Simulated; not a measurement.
# GaPH (quartet): PBE, BLYP, r2SCAN, B97M-V, PBE0, B3LYP, wB97M-V, B2PLYP over vertical spin and charge gaps, def2-QZVPP

How well do these functionals follow the top wave-function level for GaPH (quartet) over vertical spin and charge gaps?

Program: an electronic-structure code, Gaussian basis. Level of theory: def2-QZVPP, all electrons in the functionals, frozen cores in the correlation of double hybrids and RPA. These are calculated values, not measurements.

To be run: PBE, BLYP, r2SCAN, B97M-V, PBE0, B3LYP, wB97M-V, B2PLYP, at charge 0, quartet; charge 0, doublet; charge 0, sextet; charge 1, triplet; charge 1, quintet (not every functional at every point).

10 further runs of the same task are left out: 1 that didn't finish, 9 set aside as unsound or not needed.

## (1) What is computed

The geometry is a PBE0/def2-TZVP stationary point (not a proven minimum). No spin-orbit coupling is included. The filled d shell of Ga may be among the frozen orbitals whatever the setting's name suggests; the logs give the count.

3 atoms, charge 0, spin multiplicity 4.

Atoms are counted from 1 here; the program's logs count them from 0.

Bond lengths: P1–Ga2 2.402 Å, Ga2–H3 1.615 Å. Angles: P1–Ga2–H3 115.3°.

No dispersion term is added; B97M-V, wB97M-V hold VV10 nonlocal correlation. B3LYP takes the VWN-RPA correlation.

The geometry shown and the zero of energy belong to the point charge 0, quartet. The yardstick, RCCSD(T), and other wave-function levels (R restricted, U unrestricted, valence and pair active spaces) come from earlier runs.

## (2) PBE, charge 0, quartet

The input, in.yaml:

```yaml
crystal:
  periodic: [false, false, false]
  atoms:
    - {symbol: P, position_ang: [0.000000, 0.045924, 1.676701]}
    - {symbol: Ga, position_ang: [0.000000, -0.040559, -0.723678]}
    - {symbol: H, position_ang: [0.000000, 1.394401, -1.465093]}
basis:
  gaussian: {orbitals: "def2-QZVPP.json"}
magnetization: {spin_polarized: true, initial_magnetization: 3}
hamiltonian: {xc: {name: PBE}}
output: {orbitals: {seedname: orbitals}}
```

On the command line:

```
dft run in.yaml --threads 1 --pin off --events-out ev --progress --plain --max-ram 2393MiB
```

The program printed:

```text
Functional definition: PBE
  name "PBE"
  cite "Perdew, Burke & Ernzerhof, Phys. Rev. Lett. 77, 3865 (1996) doi:10.1103/PhysRevLett.77.3865"
  parent pbe
  parameter kappa = 0.804
  parameter beta = 0.06672455060314922
  exchange = pbe_x(kappa = kappa, mu = beta*pi^2/3)
  correlation = pbe_c(beta = beta)
917 factors; their error is unknown
mean field evaluation 1: about -61668.3917 eV, gradient 2.2e1 eV
mean field evaluation 2: about -61667.5343 eV, gradient 3.5e1 eV
mean field evaluation 4: about -61669.7572 eV, gradient 1.5e0 eV
mean field evaluation 8: about -61669.7744 eV, gradient 6.0e-2 eV
mean field evaluation 16: about -61669.7675 eV, gradient 1.2e-4 eV
mean field evaluation 32: about -61669.7658 eV, gradient 2.1e-1 eV
mean field -61669.76747551 eV, -2266.3221534553 hartree, gradient 2.2e-5 eV, S^2 3.755479; 4 other end points of the search recorded, 0 dependent functions left out
reference -61669.76751691 eV, -2266.3221549766 hartree; 25, 22 occupied and 164, 167 virtual orbitals, 917 factors
Total energy: -61669.76751691 eV, -2266.3221549766 hartree
```

Wall time 15 s (1 thread of Arm Neoverse V2, shared host); peak memory 0.41 GiB.

From the report: ⟨S²⟩ of the determinant 3.755 (pure quartet: 3.75).

## (3) PBE, charge 0, sextet

Changes to in.yaml since step 2:

```diff
@@ -8,3 +8,3 @@
   gaussian: {orbitals: "def2-QZVPP.json"}
-magnetization: {spin_polarized: true, initial_magnetization: 3}
+magnetization: {spin_polarized: true, initial_magnetization: 5}
 hamiltonian: {xc: {name: PBE}}
```

Same command.

The program printed:

```text
Functional definition: PBE
  name "PBE"
  cite "Perdew, Burke & Ernzerhof, Phys. Rev. Lett. 77, 3865 (1996) doi:10.1103/PhysRevLett.77.3865"
  parent pbe
  parameter kappa = 0.804
  parameter beta = 0.06672455060314922
  exchange = pbe_x(kappa = kappa, mu = beta*pi^2/3)
  correlation = pbe_c(beta = beta)
917 factors; their error is unknown
mean field evaluation 1: about -61665.1045 eV, gradient 2.1e1 eV
mean field evaluation 2: about -61662.8743 eV, gradient 3.4e1 eV
mean field evaluation 4: about -61666.2553 eV, gradient 1.6e0 eV
mean field evaluation 8: about -61666.2715 eV, gradient 6.2e-2 eV
mean field evaluation 16: about -61666.2647 eV, gradient 1.1e-4 eV
mean field -61666.26465575 eV, -2266.1934272035 hartree, gradient 4.7e-5 eV, S^2 8.754124; 0 other end points of the search recorded, 0 dependent functions left out
reference -61666.26470014 eV, -2266.1934288346 hartree; 26, 21 occupied and 163, 168 virtual orbitals, 917 factors
Total energy: -61666.26470014 eV, -2266.1934288346 hartree
```

Wall time 6 s (1 thread of Arm Neoverse V2, shared host).

From the report: ⟨S²⟩ of the determinant 8.754 (pure sextet: 8.75).

From charge 0, quartet: +338.0 kJ/mol.

## (4) PBE, charge 1, quintet

Changes to in.yaml since step 3:

```diff
@@ -8,3 +8,4 @@
   gaussian: {orbitals: "def2-QZVPP.json"}
-magnetization: {spin_polarized: true, initial_magnetization: 5}
+total_charge: 1
+magnetization: {spin_polarized: true, initial_magnetization: 4}
 hamiltonian: {xc: {name: PBE}}
```

The command is unchanged.

The program printed:

```text
Functional definition: PBE
  name "PBE"
  cite "Perdew, Burke & Ernzerhof, Phys. Rev. Lett. 77, 3865 (1996) doi:10.1103/PhysRevLett.77.3865"
  parent pbe
  parameter kappa = 0.804
  parameter beta = 0.06672455060314922
  exchange = pbe_x(kappa = kappa, mu = beta*pi^2/3)
  correlation = pbe_c(beta = beta)
917 factors; their error is unknown
mean field evaluation 1: about -61658.8844 eV, gradient 2.2e1 eV
mean field evaluation 2: about -61657.9595 eV, gradient 3.3e1 eV
mean field evaluation 4: about -61660.5685 eV, gradient 1.2e0 eV
mean field evaluation 8: about -61660.5671 eV, gradient 9.9e-2 eV
mean field evaluation 16: about -61660.5671 eV, gradient 1.8e-5 eV
mean field -61660.56709153 eV, -2265.9840455801 hartree, gradient 1.8e-5 eV, S^2 6.006055; 0 other end points of the search recorded, 0 dependent functions left out
reference -61660.56713843 eV, -2265.9840473037 hartree; 25, 21 occupied and 164, 168 virtual orbitals, 917 factors
Total energy: -61660.56713843 eV, -2265.9840473037 hartree
```

It took 5 s on 1 thread of Arm Neoverse V2, shared host.

From the report: ⟨S²⟩ of the determinant 6.006 (pure quintet: 6.00).

From charge 0, quartet: +887.7 kJ/mol.

## (5) BLYP, charge 0, quartet

Changes to in.yaml since step 4:

```diff
@@ -8,5 +8,3 @@
   gaussian: {orbitals: "def2-QZVPP.json"}
-total_charge: 1
-magnetization: {spin_polarized: true, initial_magnetization: 4}
-hamiltonian: {xc: {name: PBE}}
-output: {orbitals: {seedname: orbitals}}
+magnetization: {spin_polarized: true, initial_magnetization: 3}
+hamiltonian: {xc: {name: BLYP}}
```

Same command.

The program printed:

```text
Functional definition: BLYP
  name "BLYP"
  cite "Becke, Phys. Rev. A 38, 3098 (1988) doi:10.1103/PhysRevA.38.3098"
  cite "Lee, Yang & Parr, Phys. Rev. B 37, 785 (1988) doi:10.1103/PhysRevB.37.785"
  parameter beta = 0.0042
  parameter a = 0.04918
  parameter b = 0.132
  parameter c = 0.2533
  parameter d = 0.349
  exchange = b88_x(beta = beta)
  correlation = lyp_c(a = a, b = b, c = c, d = d)
917 factors; their error is unknown
mean field evaluation 1: about -61682.5698 eV, gradient 2.4e1 eV
mean field evaluation 2: about -61681.4785 eV, gradient 3.8e1 eV
mean field evaluation 4: about -61684.0900 eV, gradient 1.7e0 eV
mean field evaluation 8: about -61684.1143 eV, gradient 6.0e-2 eV
mean field evaluation 16: about -61684.1074 eV, gradient 9.0e-5 eV
mean field evaluation 32: about -61684.1059 eV, gradient 1.9e-1 eV
mean field -61684.10743852 eV, -2266.8491373760 hartree, gradient 1.3e-5 eV, S^2 3.754548; 4 other end points of the search recorded, 0 dependent functions left out
reference -61684.10771558 eV, -2266.8491475577 hartree; 25, 22 occupied and 164, 167 virtual orbitals, 917 factors
Total energy: -61684.10771558 eV, -2266.8491475577 hartree
```

Run time: 16 s. Hardware: 1 thread of Arm Neoverse V2, shared host; peak memory 0.4 GiB.

From the report: ⟨S²⟩ of the determinant 3.755 (pure quartet: 3.75).

## (6) BLYP, charge 0, sextet

Changes to in.yaml since step 5:

```diff
@@ -8,3 +8,3 @@
   gaussian: {orbitals: "def2-QZVPP.json"}
-magnetization: {spin_polarized: true, initial_magnetization: 3}
+magnetization: {spin_polarized: true, initial_magnetization: 5}
 hamiltonian: {xc: {name: BLYP}}
```

Same command.

The program printed:

```text
Functional definition: BLYP
  name "BLYP"
  cite "Becke, Phys. Rev. A 38, 3098 (1988) doi:10.1103/PhysRevA.38.3098"
  cite "Lee, Yang & Parr, Phys. Rev. B 37, 785 (1988) doi:10.1103/PhysRevB.37.785"
  parameter beta = 0.0042
  parameter a = 0.04918
  parameter b = 0.132
  parameter c = 0.2533
  parameter d = 0.349
  exchange = b88_x(beta = beta)
  correlation = lyp_c(a = a, b = b, c = c, d = d)
917 factors; their error is unknown
mean field evaluation 1: about -61679.1355 eV, gradient 2.2e1 eV
mean field evaluation 2: about -61676.7960 eV, gradient 3.7e1 eV
mean field evaluation 4: about -61680.3996 eV, gradient 1.7e0 eV
mean field evaluation 8: about -61680.4185 eV, gradient 5.2e-2 eV
mean field evaluation 16: about -61680.4116 eV, gradient 3.1e-5 eV
mean field -61680.41157067 eV, -2266.7133167376 hartree, gradient 3.1e-5 eV, S^2 8.754259; 0 other end points of the search recorded, 0 dependent functions left out
reference -61680.41185365 eV, -2266.7133271368 hartree; 26, 21 occupied and 163, 168 virtual orbitals, 917 factors
Total energy: -61680.41185365 eV, -2266.7133271368 hartree
```

It took 6 s on 1 thread of Arm Neoverse V2, shared host.

From the report: ⟨S²⟩ of the determinant 8.754 (pure sextet: 8.75).

From charge 0, quartet: +356.6 kJ/mol.

## (7) BLYP, charge 1, quintet

Changes to in.yaml since step 6:

```diff
@@ -8,3 +8,4 @@
   gaussian: {orbitals: "def2-QZVPP.json"}
-magnetization: {spin_polarized: true, initial_magnetization: 5}
+total_charge: 1
+magnetization: {spin_polarized: true, initial_magnetization: 4}
 hamiltonian: {xc: {name: BLYP}}
```

Same command.

The program printed:

```text
Functional definition: BLYP
  name "BLYP"
  cite "Becke, Phys. Rev. A 38, 3098 (1988) doi:10.1103/PhysRevA.38.3098"
  cite "Lee, Yang & Parr, Phys. Rev. B 37, 785 (1988) doi:10.1103/PhysRevB.37.785"
  parameter beta = 0.0042
  parameter a = 0.04918
  parameter b = 0.132
  parameter c = 0.2533
  parameter d = 0.349
  exchange = b88_x(beta = beta)
  correlation = lyp_c(a = a, b = b, c = c, d = d)
917 factors; their error is unknown
mean field evaluation 1: about -61673.0676 eV, gradient 2.4e1 eV
mean field evaluation 2: about -61671.6788 eV, gradient 3.6e1 eV
mean field evaluation 4: about -61674.9740 eV, gradient 1.4e0 eV
mean field evaluation 8: about -61674.9753 eV, gradient 9.6e-2 eV
mean field evaluation 16: about -61674.9753 eV, gradient 2.7e-5 eV
mean field -61674.97534004 eV, -2266.5135389466 hartree, gradient 2.7e-5 eV, S^2 6.005784; 0 other end points of the search recorded, 0 dependent functions left out
reference -61674.97562913 eV, -2266.5135495707 hartree; 25, 21 occupied and 164, 168 virtual orbitals, 917 factors
Total energy: -61674.97562913 eV, -2266.5135495707 hartree
```

It took 6.5 s on 1 thread of Arm Neoverse V2, shared host.

From the report: ⟨S²⟩ of the determinant 6.006 (pure quintet: 6.00).

From charge 0, quartet: +881.1 kJ/mol.

## (8) r2SCAN, charge 0, quartet

Changes to in.yaml since step 7:

```diff
@@ -8,4 +8,3 @@
   gaussian: {orbitals: "def2-QZVPP.json"}
-total_charge: 1
-magnetization: {spin_polarized: true, initial_magnetization: 4}
-hamiltonian: {xc: {name: BLYP}}
+magnetization: {spin_polarized: true, initial_magnetization: 3}
+hamiltonian: {xc: {name: r2SCAN}}
```

Launched as before.

The program printed:

```text
Functional definition: r2SCAN
  name "r2SCAN"
  cite "Furness, Kaplan, Ning, Perdew & Sun, J. Phys. Chem. Lett. 11, 8208 (2020) doi:10.1021/acs.jpclett.0c02405"
  cite "Furness, Kaplan, Ning, Perdew & Sun, J. Phys. Chem. Lett. 11, 9248 (2020) doi:10.1021/acs.jpclett.0c03077"
  parent r2scan
  parameter k0 = 0.174
  parameter k1 = 0.065
  parameter a1 = 4.9479
  exchange = r2scan_x(k0 = k0, k1 = k1, a1 = a1)
  correlation = r2scan_c
917 factors; their error is unknown
mean field evaluation 1: about -61679.9797 eV, gradient 1.7e1 eV
mean field evaluation 2: about -61679.9270 eV, gradient 2.4e1 eV
mean field evaluation 4: about -61680.9399 eV, gradient 1.0e0 eV
mean field evaluation 8: about -61680.9437 eV, gradient 6.3e-2 eV
mean field evaluation 16: about -61680.9368 eV, gradient 2.9e-4 eV
mean field -61680.93683367 eV, -2266.7326197967 hartree, gradient 2.9e-5 eV, S^2 3.762519; 0 other end points of the search recorded, 0 dependent functions left out
reference -61680.93685181 eV, -2266.7326204634 hartree; 25, 22 occupied and 164, 167 virtual orbitals, 917 factors
Total energy: -61680.93685181 eV, -2266.7326204634 hartree
```

It took 15 s on 1 thread of Arm Neoverse V2, shared host; peak memory 0.26 GiB.

From the report: ⟨S²⟩ of the determinant 3.763 (pure quartet: 3.75).

## (9) r2SCAN, charge 0, sextet

Changes to in.yaml since step 8:

```diff
@@ -8,3 +8,3 @@
   gaussian: {orbitals: "def2-QZVPP.json"}
-magnetization: {spin_polarized: true, initial_magnetization: 3}
+magnetization: {spin_polarized: true, initial_magnetization: 5}
 hamiltonian: {xc: {name: r2SCAN}}
```

The command is unchanged.

The program printed:

```text
Functional definition: r2SCAN
  name "r2SCAN"
  cite "Furness, Kaplan, Ning, Perdew & Sun, J. Phys. Chem. Lett. 11, 8208 (2020) doi:10.1021/acs.jpclett.0c02405"
  cite "Furness, Kaplan, Ning, Perdew & Sun, J. Phys. Chem. Lett. 11, 9248 (2020) doi:10.1021/acs.jpclett.0c03077"
  parent r2scan
  parameter k0 = 0.174
  parameter k1 = 0.065
  parameter a1 = 4.9479
  exchange = r2scan_x(k0 = k0, k1 = k1, a1 = a1)
  correlation = r2scan_c
917 factors; their error is unknown
mean field evaluation 1: about -61676.6546 eV, gradient 1.6e1 eV
mean field evaluation 2: about -61675.2776 eV, gradient 2.4e1 eV
mean field evaluation 4: about -61677.5391 eV, gradient 1.4e0 eV
mean field evaluation 8: about -61677.5462 eV, gradient 6.2e-2 eV
mean field evaluation 16: about -61677.5393 eV, gradient 2.3e-4 eV
mean field -61677.53929531 eV, -2266.6077625651 hartree, gradient 4.9e-5 eV, S^2 8.758640; 0 other end points of the search recorded, 0 dependent functions left out
reference -61677.53931494 eV, -2266.6077632865 hartree; 26, 21 occupied and 163, 168 virtual orbitals, 917 factors
Total energy: -61677.53931494 eV, -2266.6077632865 hartree
```

It took 14 s on 1 thread of Arm Neoverse V2, shared host; peak memory 0.27 GiB.

From the report: ⟨S²⟩ of the determinant 8.759 (pure sextet: 8.75).

From charge 0, quartet: +327.8 kJ/mol.

## (10) r2SCAN, charge 1, quintet

Changes to in.yaml since step 9:

```diff
@@ -8,3 +8,4 @@
   gaussian: {orbitals: "def2-QZVPP.json"}
-magnetization: {spin_polarized: true, initial_magnetization: 5}
+total_charge: 1
+magnetization: {spin_polarized: true, initial_magnetization: 4}
 hamiltonian: {xc: {name: r2SCAN}}
```

The command is unchanged.

The program printed:

```text
Functional definition: r2SCAN
  name "r2SCAN"
  cite "Furness, Kaplan, Ning, Perdew & Sun, J. Phys. Chem. Lett. 11, 8208 (2020) doi:10.1021/acs.jpclett.0c02405"
  cite "Furness, Kaplan, Ning, Perdew & Sun, J. Phys. Chem. Lett. 11, 9248 (2020) doi:10.1021/acs.jpclett.0c03077"
  parent r2scan
  parameter k0 = 0.174
  parameter k1 = 0.065
  parameter a1 = 4.9479
  exchange = r2scan_x(k0 = k0, k1 = k1, a1 = a1)
  correlation = r2scan_c
917 factors; their error is unknown
mean field evaluation 1: about -61670.5626 eV, gradient 1.7e1 eV
mean field evaluation 2: about -61670.6317 eV, gradient 2.1e1 eV
mean field evaluation 4: about -61671.7358 eV, gradient 9.3e-1 eV
mean field evaluation 8: about -61671.7363 eV, gradient 4.0e-2 eV
mean field evaluation 16: about -61671.7294 eV, gradient 1.5e-4 eV
mean field -61671.72942764 eV, -2266.3942538662 hartree, gradient 5.3e-5 eV, S^2 6.013930; 0 other end points of the search recorded, 0 dependent functions left out
reference -61671.72944545 eV, -2266.3942545208 hartree; 25, 21 occupied and 164, 168 virtual orbitals, 917 factors
Total energy: -61671.72944545 eV, -2266.3942545208 hartree
```

It took 14 s on 1 thread of Arm Neoverse V2, shared host; peak memory 0.26 GiB.

From the report: ⟨S²⟩ of the determinant 6.014 (pure quintet: 6.00).

From charge 0, quartet: +888.4 kJ/mol.

## (11) B97M-V, charge 0, quartet

Changes to in.yaml since step 10:

```diff
@@ -8,4 +8,3 @@
   gaussian: {orbitals: "def2-QZVPP.json"}
-total_charge: 1
-magnetization: {spin_polarized: true, initial_magnetization: 4}
-hamiltonian: {xc: {name: r2SCAN}}
+magnetization: {spin_polarized: true, initial_magnetization: 3}
+hamiltonian: {xc: {name: B97M-V}}
```

Launched as before.

The program printed (excerpt; [...] marks lines left out):

```text
Functional definition: B97M-V
  name "B97M-V"
  cite "Mardirossian & Head-Gordon, J. Chem. Phys. 142, 074111 (2015) doi:10.1063/1.4907719"
  cite "Becke, J. Chem. Phys. 107, 8554 (1997) doi:10.1063/1.475007"
  cite "Vydrov & Van Voorhis, J. Chem. Phys. 133, 244103 (2010) doi:10.1063/1.3521275"
  # Of w^i u^j: cxij and so on, Table III.
[...]
  gx(w, u) = cx00 + cx01*u + cx02*u^2 + (cx10 + cx11*u)*w
  gss(w, u) = css00 + css02*u^2 + css10*w + (css32*w^3 + css42*w^4)*u^2
  gos(w, u) = cos00 + cos01*u + cos03*u^3 + cos10*w + cos32*w^3*u^2
[...]
      + integral(e_c_pw_mod_opposite_spin*gos(b97_w_opposite, b97_u_opposite)) + vv10(b, c)
917 factors; their error is unknown
[...]
mean field -61669.36037745 eV, -2266.3071928774 hartree, gradient 3.3e-5 eV, S^2 3.758072; 0 other end points of the search recorded, 0 dependent functions left out
reference -61669.36043666 eV, -2266.3071950534 hartree; 25, 22 occupied and 164, 167 virtual orbitals, 917 factors
Total energy: -61669.36043666 eV, -2266.3071950534 hartree
```

Wall time 23 s (1 thread of Arm Neoverse V2, shared host); peak memory 0.33 GiB.

From the report: ⟨S²⟩ of the determinant 3.758 (pure quartet: 3.75).

## (12) B97M-V, charge 0, sextet

Changes to in.yaml since step 11:

```diff
@@ -8,3 +8,3 @@
   gaussian: {orbitals: "def2-QZVPP.json"}
-magnetization: {spin_polarized: true, initial_magnetization: 3}
+magnetization: {spin_polarized: true, initial_magnetization: 5}
 hamiltonian: {xc: {name: B97M-V}}
```

Launched as before.

The program printed (excerpt; [...] marks lines left out):

```text
Functional definition: B97M-V
  name "B97M-V"
  cite "Mardirossian & Head-Gordon, J. Chem. Phys. 142, 074111 (2015) doi:10.1063/1.4907719"
  cite "Becke, J. Chem. Phys. 107, 8554 (1997) doi:10.1063/1.475007"
  cite "Vydrov & Van Voorhis, J. Chem. Phys. 133, 244103 (2010) doi:10.1063/1.3521275"
  # Of w^i u^j: cxij and so on, Table III.
[...]
  gx(w, u) = cx00 + cx01*u + cx02*u^2 + (cx10 + cx11*u)*w
  gss(w, u) = css00 + css02*u^2 + css10*w + (css32*w^3 + css42*w^4)*u^2
  gos(w, u) = cos00 + cos01*u + cos03*u^3 + cos10*w + cos32*w^3*u^2
[...]
      + integral(e_c_pw_mod_opposite_spin*gos(b97_w_opposite, b97_u_opposite)) + vv10(b, c)
917 factors; their error is unknown
[...]
mean field -61665.56077997 eV, -2266.1675602454 hartree, gradient 6.5e-5 eV, S^2 8.755425; 0 other end points of the search recorded, 0 dependent functions left out
reference -61665.56084215 eV, -2266.1675625306 hartree; 26, 21 occupied and 163, 168 virtual orbitals, 917 factors
Total energy: -61665.56084215 eV, -2266.1675625306 hartree
```

Run time: 22 s. Hardware: 1 thread of Arm Neoverse V2, shared host; peak memory 0.33 GiB.

From the report: ⟨S²⟩ of the determinant 8.755 (pure sextet: 8.75).

From charge 0, quartet: +366.6 kJ/mol.

## (13) B97M-V, charge 1, quintet

Changes to in.yaml since step 12:

```diff
@@ -8,3 +8,4 @@
   gaussian: {orbitals: "def2-QZVPP.json"}
-magnetization: {spin_polarized: true, initial_magnetization: 5}
+total_charge: 1
+magnetization: {spin_polarized: true, initial_magnetization: 4}
 hamiltonian: {xc: {name: B97M-V}}
```

Same command.

The program printed (excerpt; [...] marks lines left out):

```text
Functional definition: B97M-V
  name "B97M-V"
  cite "Mardirossian & Head-Gordon, J. Chem. Phys. 142, 074111 (2015) doi:10.1063/1.4907719"
  cite "Becke, J. Chem. Phys. 107, 8554 (1997) doi:10.1063/1.475007"
  cite "Vydrov & Van Voorhis, J. Chem. Phys. 133, 244103 (2010) doi:10.1063/1.3521275"
  # Of w^i u^j: cxij and so on, Table III.
[...]
  gx(w, u) = cx00 + cx01*u + cx02*u^2 + (cx10 + cx11*u)*w
  gss(w, u) = css00 + css02*u^2 + css10*w + (css32*w^3 + css42*w^4)*u^2
  gos(w, u) = cos00 + cos01*u + cos03*u^3 + cos10*w + cos32*w^3*u^2
[...]
      + integral(e_c_pw_mod_opposite_spin*gos(b97_w_opposite, b97_u_opposite)) + vv10(b, c)
917 factors; their error is unknown
[...]
mean field -61659.98310301 eV, -2265.9625843980 hartree, gradient 6.9e-5 eV, S^2 6.006271; 0 other end points of the search recorded, 0 dependent functions left out
reference -61659.98316996 eV, -2265.9625868583 hartree; 25, 21 occupied and 164, 168 virtual orbitals, 917 factors
Total energy: -61659.98316996 eV, -2265.9625868583 hartree
```

Run time: 23 s. Hardware: 1 thread of Arm Neoverse V2, shared host; peak memory 0.33 GiB.

From the report: ⟨S²⟩ of the determinant 6.006 (pure quintet: 6.00).

From charge 0, quartet: +904.8 kJ/mol.

## (14) PBE0, charge 0, quartet

Changes to in.yaml since step 13:

```diff
@@ -8,4 +8,4 @@
   gaussian: {orbitals: "def2-QZVPP.json"}
-total_charge: 1
-magnetization: {spin_polarized: true, initial_magnetization: 4}
-hamiltonian: {xc: {name: B97M-V}}
+magnetization: {spin_polarized: true, initial_magnetization: 3}
+hamiltonian: {xc: {name: PBE0}}
+output: {orbitals: {seedname: orbitals}}
```

The command is unchanged.

The program printed:

```text
Functional definition: PBE0
  name "PBE0"
  cite "Adamo & Barone, J. Chem. Phys. 110, 6158 (1999) doi:10.1063/1.478522"
  cite "Perdew, Burke & Ernzerhof, Phys. Rev. Lett. 77, 3865 (1996) doi:10.1103/PhysRevLett.77.3865"
  parent pbe
  parameter a = 0.25
  parameter kappa = 0.804
  parameter beta = 0.06672455060314922
  exchange = (1 - a)*pbe_x(kappa = kappa, mu = beta*pi^2/3) + a*exact_x
  correlation = pbe_c(beta = beta)
1016 factors; their error is unknown
mean field evaluation 1: about -61670.6058 eV, gradient 1.4e1 eV
mean field evaluation 2: about -61670.8555 eV, gradient 1.7e1 eV
mean field evaluation 4: about -61671.3409 eV, gradient 6.8e-1 eV
mean field evaluation 8: about -61671.5122 eV, gradient 5.8e-2 eV
mean field evaluation 16: about -61671.5123 eV, gradient 3.5e-4 eV
mean field -61671.51231491 eV, -2266.3862751204 hartree, gradient 1.7e-5 eV, S^2 3.758809; 1 other end points of the search recorded, 0 dependent functions left out
reference -61671.51234655 eV, -2266.3862762834 hartree; 25, 22 occupied and 164, 167 virtual orbitals, 1016 factors
Total energy: -61671.51234655 eV, -2266.3862762834 hartree
```

It took 12 s on 1 thread of Arm Neoverse V2, shared host; peak memory 0.45 GiB.

From the report: ⟨S²⟩ of the determinant 3.759 (pure quartet: 3.75).

[end of part 1 of 2]
